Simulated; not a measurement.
# SiNi: relaxation and properties

Aim: for SiNi, relax cell and atoms, compute bands, density of states and charges and compare with the cell as listed.

Program: an electronic-structure code. Level of theory: DFT PBE, scalar-relativistic, plane waves, PAW. These are calculated values, not measurements.

3 further runs of the same task are left out: 1 for a known fault of the program, 2 that didn't finish.

### Step 1. The structure to begin with

It takes space group Pmmn (No. 59, orthorhombic). The conventional cell has a = 3.027 Å, b = 3.273 Å, c = 4.698 Å, α = 90.00°, β = 90.00°, γ = 90.00°. Si (site symmetry mm2) has 6 Ni at 2.34 to 2.40 Å and 4 Si at 2.68 Å as nearest neighbours. Ni (site symmetry mm2) is surrounded by 6 Si at 2.34 to 2.40 Å and 4 Ni at 2.67 Å.

As a file:

```xyz
4
Lattice="3.0266 0.0000 0.0000 0.0000 3.2735 0.0000 0.0000 0.0000 4.6978" Properties=species:S:1:pos:R:3 pbc="T T T"
Si    1.5133    1.6367    3.9569
Si    0.0000    0.0000    0.7408
Ni    1.5133    1.6367    1.6171
Ni    0.0000    0.0000    3.0807
```

Source of the structure: the Crystallography Open Database.

### Step 2. A first look at the start

input.yaml

```yaml
crystal:
  lattice:
    - [3.02662, 0.0, 0.0]
    - [0.0, 3.2735, 0.0]
    - [0.0, 0.0, 4.69776]
  atoms:
    - { symbol: Si, position: [0.5, 0.5, 0.8423] }
    - { symbol: Si, position: [0.0, 0.0, 0.1577] }
    - { symbol: Ni, position: [0.5, 0.5, 0.34422], spin: 2.0 }
    - { symbol: Ni, position: [0.0, 0.0, 0.65578], spin: 2.0 }
basis:
  ecutwfc: 420
kpoints:
  mp_grid: { grid: [6, 6, 4] }
hamiltonian:
  xc: pbe
scf:
  occupations: { method: gaussian, width: 0.1 }
  lower_state_search: "off"
output:
  forces: true
  stress: true
  eigenvalues: true
  populations: true
magnetization:
  spin_polarized: true
```

On the command line:

```bash
$ dft run input.yaml --threads 1 --pin off --max-ram 2560MiB --backend cpu --events-out ev --progress --plain --runs-dir out
```

The program printed, cut to the lines that bear on the results:

```text
[...]
SCF converged after 13 iterations
Magnetization: -0.0000 μB (22.0000 up, 22.0000 down)
Absolute magnetization: 0.0000 μB (∫|ρ↑−ρ↓|, with the PAW one-centre terms)
Spin contamination: 0.0000 ħ² per cell (⟨S²⟩ above its minimum at these occupations)
Per-site moments (μB) at R_I (Å): [(-1.2292538483912495e-8, 0.9651923740799999), (-1.2292538790971188e-8, 0.96519237408), (-8.843308249218336e-7, 0.9651923740799999), (-8.843308245035492e-7, 0.96519237408)]
Free energy (F): -12952.875368 eV
[...]
E sigma→0 (E₀):  -12952.872508 eV
Entropy (-TS):   -0.005718 eV (-1.430 meV/atom)
Fermi energy:    15.644748 eV
[...]
--- Forces (eV/Å), atoms counted from 1 ---
  atom   1  Si    -0.00000000    -0.00000000     0.12470402
  atom   2  Si     0.00000000     0.00000000    -0.12470402
  atom   3  Ni    -0.00000000     0.00000000    -0.13481673
  atom   4  Ni     0.00000000    -0.00000000     0.13481673
[...]
--- Stress (GPa, compression-positive) ---
        1.623071       0.000000       0.000000
        0.000000      -0.289886       0.000000
        0.000000       0.000000       1.411188
  P = ⅓ Tr σ = 0.9148 GPa (9.148 kbar)
--- Band table (eV; the first three rows and the last of 96) ---
[...]
--- Löwdin populations: 4 sites ---
  site symbol       q [e]    m [muB]
     0     Si      4.2367    -0.0000
     1     Si      4.2367    -0.0000
     2     Ni     17.5080    -0.0000
     3     Ni     17.5080    -0.0000
  spilling = 0.011603 (of n_electrons = 44.000000)
```

Run time: 13 s. Hardware: 1 thread of an Arm CPU, shared host; peak memory 0.37 GiB.

Site by site:

```csv
atom,Löwdin electrons
Si1,4.24
Si2,4.24
Ni3,17.51
Ni4,17.51
```

The Löwdin counts miss 0.51 of the 44 electrons, which the atomic orbitals do not span, so they are no charges.

From the probe: pressure 0.9 GPa, largest force 0.13 eV/Å, gap on this mesh none (metal). The gap decides the next run's mesh: 14×12×10 points.

### Step 3. Full relaxation

input.yaml

```yaml
crystal:
  lattice:
    - [3.02662, 0.0, 0.0]
    - [0.0, 3.2735, 0.0]
    - [0.0, 0.0, 4.69776]
  atoms:
    - { symbol: Si, position: [0.5, 0.5, 0.8423] }
    - { symbol: Si, position: [0.0, 0.0, 0.1577] }
    - { symbol: Ni, position: [0.5, 0.5, 0.34422] }
    - { symbol: Ni, position: [0.0, 0.0, 0.65578] }
basis:
  ecutwfc: 420
kpoints:
  mp_grid: { grid: [14, 12, 10] }
hamiltonian:
  xc: pbe
scf:
  occupations: { method: gaussian, width: 0.1 }
output:
  forces: true
  stress: true
  eigenvalues: true
  write_density: true
  write_potential: true
  elf: true
  volumetric_format: npy
relax:
  adjacent_minimum: "off"
  f_tol: 0.005
  max_steps: 80
  cell: { stress_tol: 0.05 }
```

On the command line:

```bash
$ dft run input.yaml --threads 1 --pin off --max-ram 2560MiB --backend cpu --events-out ev --progress --plain --runs-dir out
```

The program printed:

```text
Warning: RAYON_NUM_THREADS=1 ignored (pool sized by the plan → 1); use --threads N
Engine: dft, aarch64-unknown-linux-gnu
Pseudopotentials: kind: paw
Pseudopotential: Si, paw, valence charge 4, recommended cutoff 420 eV (normal), Si.paw
Pseudopotential: Ni, paw, valence charge 18, recommended cutoff 420 eV (normal), Ni.paw
Functional definition: PBE
  parameter kappa = 0.804
  parameter beta = 0.06672455060314922
  exchange = pbe_x(kappa = kappa, mu = beta*pi^2/3)
  correlation = pbe_c(beta = beta)
Crystal: 4 atoms, lattice volume = 46.544 Å³
Basis set: ecut = 420 eV, 915 PW (Γ), exchange–correlation on 48×48×64 points (8 copies of the dense FFT grid, shifted against one another)
Bands: 27, of which v1, the nominal top of the filled ones, is band 22 counted from 1 (21 counted from 0)
Symmetry: 8 space group operations
Space group: Pmmn (ITA 59), of the structure as read, at distance tolerance 3.6e-5 Å
k-points: 336 of 1680
Non-local potential: Si, projectors of the file, l = 0: 2, l = 1: 2, l = 2: 2
Non-local potential: Ni, projectors of the file, l = 0: 3, l = 1: 2, l = 2: 3, l = 3: 1
PAW form: soft (Blöchl's): semilocal exchange-correlation on the pseudo side does not see the compensation charge
PAW one-centre angular grid: Si, 110 points (default); XC on 64 Gauss nodes
PAW one-centre angular grid: Ni, 590 points (default); XC on 64 Gauss nodes
Initial density: superposition of atomic densities (neutral atoms: chi_scale 0, normalization atom), corrected by the library's trained network
Initial wavefunctions: pseudopotential atomic-orbital guess
Functional: x = pbe(κ = 0.804, μ = 0.2195149727645171), c = pbe(β = 0.06672455060314922)
SCF iter   1: F=—  HF=-12952.876466 eV  |F-HF|=—  |Δ(HF+E_count)|=         —  Δρ=4.84e-3  dr2=4.25e-3  ethr=1.77e-3  ⟨swp⟩=5.3  Hψ=38059  notcnv=0
preconditioner: auto → Kerker (q_TF=auto, 2.703 Å⁻¹)  [metal: Δε(μ)=0.012 eV  Ē_g=7.404 eV  σ=0.100 eV  W_gap=0.07  n_scr=16 (ndim 8)  ℏωp=28.8 eV  f_vac=0.000  D(μ)=1.20/eV (n_scr^D=6)]
SCF iter   2: F=—  HF=-12952.875536 eV  |F-HF|=—  |Δ(HF+E_count)|=   9.30e-4  Δρ=2.38e-3  dr2=1.37e-3  ethr=9.66e-6  ⟨swp⟩=2.0  Hψ=15853  notcnv=0
SCF iter   3: F=—  HF=-12952.875227 eV  |F-HF|=—  |Δ(HF+E_count)|=   3.09e-4  Δρ=7.23e-4  dr2=1.98e-4  ethr=3.12e-6  ⟨swp⟩=2.4  Hψ=13412  notcnv=0
SCF iter   4: F=—  HF=-12952.875193 eV  |F-HF|=—  |Δ(HF+E_count)|=   3.31e-5  Δρ=1.78e-4  dr2=1.93e-5  ethr=4.50e-7  ⟨swp⟩=2.6  Hψ=15255  notcnv=0
SCF iter   5: F=—  HF=-12952.875185 eV  |F-HF|=—  |Δ(HF+E_count)|=   8.42e-6  Δρ=6.90e-5  dr2=2.00e-6  ethr=4.39e-8  ⟨swp⟩=2.1  Hψ=13303  notcnv=0
SCF iter   6: F=—  HF=-12952.875185 eV  |F-HF|=—  |Δ(HF+E_count)|=   2.11e-7  Δρ=1.32e-5  dr2=1.29e-7  ethr=4.55e-9  ⟨swp⟩=1.2  Hψ=9160  notcnv=0
SCF iter   7: F=-12952.875185 eV  HF=-12952.875185 eV  |F-HF|=4.39e-9  |Δ(HF+E_count)|=   1.97e-8  Δρ=3.95e-6  dr2=4.48e-9  ethr=2.27e-10  ⟨swp⟩=9.7  Hψ=60133  notcnv=0
SCF 1 converged in 7 iterations: F = -12952.875185 eV  dr2 = 4.48e-9
relax step   1: F+E_penalty+E_count = -12952.87518475 eV  Δ(F+E_penalty+E_count) = +0.000e0 eV  max|allowed force component| = 1.251e-1 eV/Å  Δτ_max = 0.0000 Å  P = +1.122 GPa  Ω = 46.544 Å³  (7 SCF iters, dr2 threshold 1.00e-7 eV, accepted)
Crystal: 4 atoms, lattice volume = 46.729 Å³
Initial density: handed on by an earlier stage of this run
Initial wavefunctions: those handed on with the density
iter 1 solved again at ethr=1.04e-6 eV; its pass at ethr=3.10e-3 eV (dr2=4.56e-4 eV) is discarded
SCF iter   1: F=—  HF=-12952.877244 eV  |F-HF|=—  |Δ(HF+E_count)|=         —  Δρ=6.76e-4  dr2=4.60e-4  ethr=1.04e-6  ⟨swp⟩=2.0  Hψ=44145  notcnv=0
preconditioner: auto → Kerker (q_TF=auto, 2.701 Å⁻¹)  [metal: Δε(μ)=0.011 eV  Ē_g=7.377 eV  σ=0.100 eV  W_gap=0.06  n_scr=16 (ndim 8)  ℏωp=28.7 eV  f_vac=0.000  D(μ)=1.17/eV (n_scr^D=6)]
SCF iter   2: F=—  HF=-12952.877180 eV  |F-HF|=—  |Δ(HF+E_count)|=   6.47e-5  Δρ=4.00e-4  dr2=2.13e-4  ethr=1.04e-6  ⟨swp⟩=1.0  Hψ=9072  notcnv=0
SCF iter   3: F=—  HF=-12952.877123 eV  |F-HF|=—  |Δ(HF+E_count)|=   5.65e-5  Δρ=8.87e-5  dr2=3.75e-6  ethr=4.83e-7  ⟨swp⟩=2.0  Hψ=12733  notcnv=0
SCF iter   4: F=—  HF=-12952.877122 eV  |F-HF|=—  |Δ(HF+E_count)|=   1.09e-6  Δρ=5.33e-5  dr2=1.19e-6  ethr=8.53e-9  ⟨swp⟩=2.1  Hψ=13885  notcnv=0
iter 5 did not close the SCF: its close was put off for the readings that it lacked (scf_convergence_deferred on its scf_iter line)
SCF iter   5: F=-12952.877122 eV  HF=-12952.877122 eV  |F-HF|=9.53e-9  |Δ(HF+E_count)|=   1.84e-7  Δρ=1.17e-5  dr2=4.61e-8  ethr=2.70e-9  ⟨swp⟩=2.6  Hψ=12867  notcnv=0
SCF iter   6: F=-12952.877122 eV  HF=-12952.877122 eV  |F-HF|=1.46e-9  |Δ(HF+E_count)|=   1.65e-9  Δρ=2.65e-6  dr2=3.35e-9  ethr=1.05e-10  ⟨swp⟩=5.3  Hψ=56359  notcnv=0
SCF 2 converged in 6 iterations: F = -12952.877122 eV  dr2 = 3.35e-9
relax step   2: F+E_penalty+E_count = -12952.87712200 eV  Δ(F+E_penalty+E_count) = -1.937e-3 eV  max|allowed force component| = 7.797e-2 eV/Å  Δτ_max = 0.0036 Å  P = +0.484 GPa  Ω = 46.729 Å³  energy of the carried Pulay correction = -5.581e-5 eV  (6 SCF iters, dr2 threshold 4.00e-7 eV, accepted)
Crystal: 4 atoms, lattice volume = 46.894 Å³
Basis set: ecut = 420 eV, 919 PW (Γ), exchange–correlation on 48×48×64 points (8 copies of the dense FFT grid, shifted against one another)
iter 1 solved again at ethr=3.48e-6 eV; its pass at ethr=3.10e-3 eV (dr2=1.53e-3 eV) is discarded
SCF iter   1: F=—  HF=-12952.878651 eV  |F-HF|=—  |Δ(HF+E_count)|=         —  Δρ=1.21e-3  dr2=1.53e-3  ethr=3.48e-6  ⟨swp⟩=2.0  Hψ=44284  notcnv=0
preconditioner: auto → Kerker (q_TF=auto, 2.699 Å⁻¹)  [metal: Δε(μ)=0.019 eV  Ē_g=7.352 eV  σ=0.100 eV  W_gap=0.11  n_scr=16 (ndim 8)  ℏωp=28.7 eV  f_vac=0.000  D(μ)=1.12/eV (n_scr^D=6)]
SCF iter   2: F=—  HF=-12952.878442 eV  |F-HF|=—  |Δ(HF+E_count)|=   2.08e-4  Δρ=7.12e-4  dr2=6.69e-4  ethr=3.48e-6  ⟨swp⟩=1.0  Hψ=9072  notcnv=0
SCF iter   3: F=—  HF=-12952.878280 eV  |F-HF|=—  |Δ(HF+E_count)|=   1.62e-4  Δρ=1.35e-4  dr2=1.34e-5  ethr=1.52e-6  ⟨swp⟩=2.0  Hψ=12664  notcnv=0
SCF iter   4: F=—  HF=-12952.878276 eV  |F-HF|=—  |Δ(HF+E_count)|=   4.48e-6  Δρ=6.64e-5  dr2=1.27e-6  ethr=3.05e-8  ⟨swp⟩=2.1  Hψ=13706  notcnv=0
iter 5 did not close the SCF: its close was put off for the readings that it lacked (scf_convergence_deferred on its scf_iter line)
SCF iter   5: F=-12952.878275 eV  HF=-12952.878275 eV  |F-HF|=2.66e-7  |Δ(HF+E_count)|=   2.12e-7  Δρ=2.95e-5  dr2=2.68e-7  ethr=2.88e-9  ⟨swp⟩=2.2  Hψ=16070  notcnv=0
SCF iter   6: F=-12952.878275 eV  HF=-12952.878275 eV  |F-HF|=1.27e-8  |Δ(HF+E_count)|=   3.46e-8  Δρ=6.53e-6  dr2=2.02e-8  ethr=6.10e-10  ⟨swp⟩=6.4  Hψ=62153  notcnv=0
SCF 3 converged in 6 iterations: F = -12952.878275 eV  dr2 = 2.02e-8
relax step   3: F+E_penalty+E_count = -12952.87827525 eV  Δ(F+E_penalty+E_count) = -1.153e-3 eV  max|allowed force component| = 2.380e-3 eV/Å  Δτ_max = 0.0052 Å  P = -0.063 GPa  Ω = 46.894 Å³  energy of the carried Pulay correction = -1.055e-4 eV  (6 SCF iters, dr2 threshold 4.00e-7 eV, accepted)
Crystal: 4 atoms, lattice volume = 46.882 Å³
iter 1 solved again at ethr=2.34e-8 eV; its pass at ethr=3.10e-3 eV (dr2=1.03e-5 eV) is discarded
SCF iter   1: F=—  HF=-12952.878306 eV  |F-HF|=—  |Δ(HF+E_count)|=         —  Δρ=1.57e-4  dr2=1.04e-5  ethr=2.34e-8  ⟨swp⟩=2.5  Hψ=45364  notcnv=0
preconditioner: auto → Kerker (q_TF=auto, 2.700 Å⁻¹)  [metal: Δε(μ)=0.027 eV  Ē_g=7.357 eV  σ=0.100 eV  W_gap=0.15  n_scr=16 (ndim 8)  ℏωp=28.7 eV  f_vac=0.000  D(μ)=1.11/eV (n_scr^D=6)]
SCF iter   2: F=—  HF=-12952.878305 eV  |F-HF|=—  |Δ(HF+E_count)|=   1.18e-7  Δρ=7.80e-5  dr2=3.65e-6  ethr=2.34e-8  ⟨swp⟩=1.0  Hψ=9072  notcnv=0
SCF iter   3: F=—  HF=-12952.878305 eV  |F-HF|=—  |Δ(HF+E_count)|=   7.18e-7  Δρ=2.36e-5  dr2=3.70e-7  ethr=8.30e-9  ⟨swp⟩=2.5  Hψ=13161  notcnv=0
iter 4 did not close the SCF: its close was put off for the readings that it lacked (scf_convergence_deferred on its scf_iter line)
SCF iter   4: F=-12952.878305 eV  HF=-12952.878305 eV  |F-HF|=1.93e-8  |Δ(HF+E_count)|=   6.59e-8  Δρ=9.20e-6  dr2=2.87e-8  ethr=8.41e-10  ⟨swp⟩=2.6  Hψ=14873  notcnv=0
iter 5 did not close the SCF: its close was put off for the readings that it lacked (scf_convergence_deferred on its scf_iter line)
SCF iter   5: F=-12952.878305 eV  HF=-12952.878305 eV  |F-HF|=6.69e-10  |Δ(HF+E_count)|=   6.42e-9  Δρ=1.69e-6  dr2=1.42e-9  ethr=6.51e-11  ⟨swp⟩=2.4  Hψ=14401  notcnv=0
SCF iter   6: F=-12952.878305 eV  HF=-12952.878305 eV  |F-HF|=1.18e-10  |Δ(HF+E_count)|=  1.51e-10  Δρ=6.94e-7  dr2=2.53e-10  ethr=3.23e-12  ⟨swp⟩=5.0  Hψ=50879  notcnv=0
SCF 4 converged in 6 iterations: F = -12952.878305 eV  dr2 = 2.53e-10
relax step   4: F+E_penalty+E_count = -12952.87830463 eV  Δ(F+E_penalty+E_count) = -2.937e-5 eV  max|allowed force component| = 1.645e-3 eV/Å  Δτ_max = 0.0003 Å  P = -0.020 GPa  Ω = 46.882 Å³  energy of the carried Pulay correction = -1.018e-4 eV  (6 SCF iters, dr2 threshold 5.53e-8 eV, accepted)
Initial wavefunctions: pseudopotential atomic-orbital guess (no wavefunctions were taken with the density)
iter 1 solved again at ethr=4.65e-7 eV; its pass at ethr=3.10e-3 eV (dr2=2.04e-4 eV) is discarded
SCF iter   1: F=—  HF=-12952.878173 eV  |F-HF|=—  |Δ(HF+E_count)|=         —  Δρ=4.30e-4  dr2=1.81e-6  ethr=4.65e-7  ⟨swp⟩=2.9  Hψ=58629  notcnv=0
preconditioner: auto → Kerker (q_TF=auto, 2.700 Å⁻¹)  [metal: Δε(μ)=0.026 eV  Ē_g=7.357 eV  σ=0.100 eV  W_gap=0.15  n_scr=16 (ndim 8)  ℏωp=28.7 eV  f_vac=0.000  D(μ)=1.11/eV (n_scr^D=6)]
SCF iter   2: F=—  HF=-12952.878343 eV  |F-HF|=—  |Δ(HF+E_count)|=   1.69e-4  Δρ=2.19e-4  dr2=4.65e-7  ethr=4.10e-9  ⟨swp⟩=1.9  Hψ=11293  notcnv=0
SCF iter   3: F=—  HF=-12952.878397 eV  |F-HF|=—  |Δ(HF+E_count)|=   5.41e-5  Δρ=3.40e-6  dr2=3.04e-9  ethr=1.06e-9  ⟨swp⟩=1.0  Hψ=9073  notcnv=0
SCF iter   4: F=—  HF=-12952.878397 eV  |F-HF|=—  |Δ(HF+E_count)|=  5.46e-12  Δρ=7.72e-7  dr2=1.41e-10  ethr=6.91e-12  ⟨swp⟩=2.3  Hψ=15282  notcnv=0
iter 5 did not close the SCF: its close was put off for the readings that it lacked (scf_convergence_deferred on its scf_iter line)
SCF iter   5: F=-12952.878397 eV  HF=-12952.878397 eV  |F-HF|=1.82e-12  |Δ(HF+E_count)|=  8.19e-11  Δρ=1.87e-7  dr2=8.36e-12  ethr=1.00e-12  ⟨swp⟩=1.4  Hψ=10575  notcnv=0
SCF iter   6: F=-12952.878397 eV  HF=-12952.878397 eV  |F-HF|=1.82e-12  |Δ(HF+E_count)|=  1.82e-12  Δρ=8.02e-8  dr2=2.27e-12  ethr=1.00e-12  ⟨swp⟩=4.0  Hψ=41062  notcnv=0
SCF 5 converged in 6 iterations: F = -12952.878397 eV  dr2 = 2.27e-12
relax step   5: F+E_penalty+E_count = -12952.87839692 eV  Δ(F+E_penalty+E_count) = -9.229e-5 eV  max|allowed force component| = 1.657e-3 eV/Å  Δτ_max = 0.0000 Å  P = -0.020 GPa  Ω = 46.882 Å³  stress off target by 4.25e-2 GPa  SCF on the basis re-selected at this cell (its energy is not comparable with the rows above)  (6 SCF iters)
basis re-selected at this cell: Δ(F+E_penalty+E_count) = -9.229e-5 eV, ΔP = +0.000 GPa vs the last step (what re-selecting the basis moved, of the pressure what is left beyond the Pulay correction that the steps carried, after the strain that the cell walked since its last selection, with what the two solves' SCF thresholds leave and, on support functions, any second-order correction that the steps lacked; it is no measure of the basis error at this ecutwfc). This SCF's stress stands 4.25e-2 GPa from its target on what of the cell is left free (relax.cell.stress_tol is 5.00e-2 GPa) and its largest allowed force component is 1.66e-3 eV/Å (relax.f_tol is 5.00e-3 eV/Å): within both
SCF converged after 6 iterations
Free energy (F): -12952.878397 eV
Harris-Foulkes:  -12952.878397 eV  (|F-HF|=1.82e-12)
Internal energy: -12952.872848 eV  (E = F + TS)
E sigma→0 (E₀):  -12952.875623 eV
Entropy (-TS):   -0.005549 eV (-1.387 meV/atom)
Fermi energy:    15.576681 eV
--- Per-component energies (eV) ---
  E_band       = -617.539469
  E_kinetic    = 656.326946
  E_local      = -8952.573653  (includes V_loc(G=0)·N_el)
  E_nonlocal   = 1321.514112
  E_hartree    = 3867.973630
  E_xc         = -284.570717
  E_vxc        = -318.484621  (∫ρ·V_xc dr)
  E_paw        = -4287.212028  (= ΣΔE_a)
  E_vpaw       = -1060.270787  (= ΣTr[D̂ρ^β])
  E_aug_tail   = 0.001096  (compensation charges beyond the density's cutoff)
  E_ewald      = -5274.332235
  E_smearing   = -0.005549  (= −TS)
  E_closure    = 0.000000  (closes the sum)
  Σ components = -12952.878397   (vs F -12952.878397, Δ=0.00e0)
--- Forces (eV/Å), atoms counted from 1 ---
  atom   1  Si    -0.00000000     0.00000000    -0.00165713
  atom   2  Si     0.00000000     0.00000000     0.00165713
  atom   3  Ni     0.00000000    -0.00000000     0.00111429
  atom   4  Ni    -0.00000000     0.00000000    -0.00111429
  max |Σ_I F_I| component: 2.17e-19 eV/Å
--- Stress (GPa, compression-positive) ---
       -0.007887       0.000000       0.000000
        0.000000      -0.042452       0.000000
        0.000000       0.000000      -0.009959
  P = ⅓ Tr σ = -0.0201 GPa (-0.201 kbar)
--- Band table (eV; the first three rows and the last of 336) ---
  k-point 0: bands = ["-88.3457", "-88.3378", "-48.8638", "-48.8391", "-48.7391", "-48.7070", "-48.6807", "-48.6536", "1.7886", "7.5227", "9.1570", "11.4976", "12.1187", "12.5772", "12.7846", "12.9142", "13.0099", "13.0706", "13.2818", "13.6338", "13.6550", "14.6480", "16.1345", "18.6457", "20.4830", "20.9735", "22.1515"]
  k-point 1: bands = ["-88.3457", "-88.3378", "-48.8638", "-48.8392", "-48.7390", "-48.7071", "-48.6807", "-48.6536", "1.8423", "7.1613", "9.3948", "11.5178", "12.1035", "12.5772", "12.7887", "12.9572", "12.9926", "13.0096", "13.2411", "13.6292", "13.8542", "14.8076", "16.2551", "18.6048", "20.4673", "20.6276", "21.8644"]
  k-point 2: bands = ["-88.3457", "-88.3378", "-48.8638", "-48.8393", "-48.7390", "-48.7071", "-48.6807", "-48.6537", "1.9966", "6.4589", "9.7675", "11.5722", "12.0615", "12.5776", "12.7997", "12.8896", "12.9225", "12.9953", "13.1432", "13.6171", "14.5252", "15.2184", "16.5888", "18.4979", "19.8809", "20.4278", "21.2047"]
  k-point 335: bands = ["-88.3410", "-88.3410", "-48.8505", "-48.8505", "-48.7333", "-48.7333", "-48.6710", "-48.6710", "8.2718", "8.2718", "8.9592", "8.9592", "10.7135", "10.7135", "12.0139", "12.0139", "12.8884", "12.8884", "13.6442", "13.6442", "13.9948", "13.9948", "15.2272", "15.2272", "16.4993", "16.4993", "23.7619"]
--- Relaxed structure (4 steps of the walk, 4 accepted, 1 SCFs on fresh bases) ---
  F+E_penalty+E_count = -12952.87839692 eV   max|allowed force component| = 1.657e-3 eV/Å   (the final SCF, on the basis selected at the relaxed cell)
  cell:  # Å, volume = 46.8823 Å³
    - [3.055283551308142, -6.319886819434795e-33, -4.05120949963769e-33]
    - [-7.010663669473659e-33, 3.25831474972715, 5.696164231447347e-34]
    - [-6.288073804778252e-33, 8.174495946211727e-34, 4.709389971147751]
  atoms:
    - { symbol: Si, position: [0.5, 0.5, 0.8431827248062521] }
    - { symbol: Si, position: [-4.255458730560706e-34, 2.9600840179313524e-34, 0.156817275193748] }
    - { symbol: Ni, position: [0.5, 0.5, 0.34230598299265663] }
    - { symbol: Ni, position: [8.351834891754626e-35, -1.415692356401951e-34, 0.6576940170073436] }
```

It took 2.2 min on 1 thread of an Arm CPU, shared host; peak memory 0.59 GiB.

Step by step:

```
step  E - E(step 1) (eV/cell)  largest force component (eV/Å)  pressure (GPa)  volume (Å³)
   1                   0.0000                          0.1251            1.12        46.54
   2                  -0.0019                          0.0780            0.48        46.73
   3                  -0.0031                          0.0024           -0.06        46.89
   4                  -0.0031                          0.0016           -0.02        46.88
   5                  -0.0032                          0.0017           -0.02        46.88
```

Step 1 is the start. Step 5 repeats the geometry before it on a plane-wave basis chosen anew for that cell, so its energy need not be comparable with the rows above.

|  | before | after | change |
| --- | --- | --- | --- |
| a (Å) | 3.027 | 3.055 | +0.9 % |
| b (Å) | 3.273 | 3.258 | -0.5 % |
| c (Å) | 4.698 | 4.709 | +0.2 % |
| volume (Å³/atom) | 11.64 | 11.72 | +0.7 % |
| shortest distance (Å) | 2.340 | 2.351 | +0.5 % |
| space group (0.01 Å) | Pmmn | Pmmn | same |

Forces and stress were held to the start's 8 operations: a distortion of lower symmetry was not tested.

Density in a lattice plane of the grid's cell (edges 3.06 and 4.71 Å, at 0.000 of the third edge), which holds Si and Ni.

Values in e/Å³, 12 rows by 8 columns:
```
 0.47  0.41  0.29  0.19  0.16  0.19  0.29  0.41
 0.94  0.63  0.35  0.22  0.19  0.22  0.35  0.63
12.10  4.59  0.69  0.26  0.20  0.26  0.69  4.59
59.62 17.03  1.29  0.26  0.18  0.26  1.29 17.03
20.33  7.00  0.77  0.22  0.16  0.22  0.77  7.00
 1.48  0.84  0.32  0.17  0.14  0.17  0.32  0.84
 0.42  0.37  0.25  0.18  0.15  0.18  0.25  0.37
 0.44  0.42  0.31  0.22  0.20  0.22  0.31  0.42
 0.23  0.34  0.38  0.26  0.21  0.26  0.38  0.34
 0.04  0.18  0.36  0.26  0.21  0.26  0.36  0.18
 0.18  0.27  0.34  0.23  0.17  0.23  0.34  0.27
 0.47  0.43  0.31  0.19  0.15  0.19  0.31  0.43
```
Columns run along the first of these edges and rows up along the second, over one cell in 8 and 12 even steps from the bottom left corner. Atoms in the plane (fractional): Si at (1.00, 0.16), Ni at (0.00, 0.66).

ELF in the same plane.

Ten even steps from '0' (0.12) to '9' (0.73):
```
9998631000136899
5555432101234555
1122222111222221
2211112222211112
4432111222111234
8743111111111347
9853100111001358
7642100111001246
4321000111000123
1110001101100011
2212221111122212
5555432111234555
8888653212356888
6788864222468887
2347875323578743
4224775333577422
6313564323465313
3223553111355322
5556642000246655
9998641000146899
```
Columns run along the first of these edges and rows up along the second, over one cell in 16 and 20 even steps from the bottom left corner. Atoms in the plane (fractional): Si at (1.00, 0.16), Ni at (0.00, 0.66).

Both are smooth fields of the valence electrons: close to the nuclei they are not physical.

The highest ELF values outside the cores: 0.77 on the Si–Ni line, 0.9 Å from Si.

(Part 1 of 2 ends here.)

Hardware used for the timed run behind this: one thread of Arm Neoverse V2. The machine was shared, and the program was a development build.
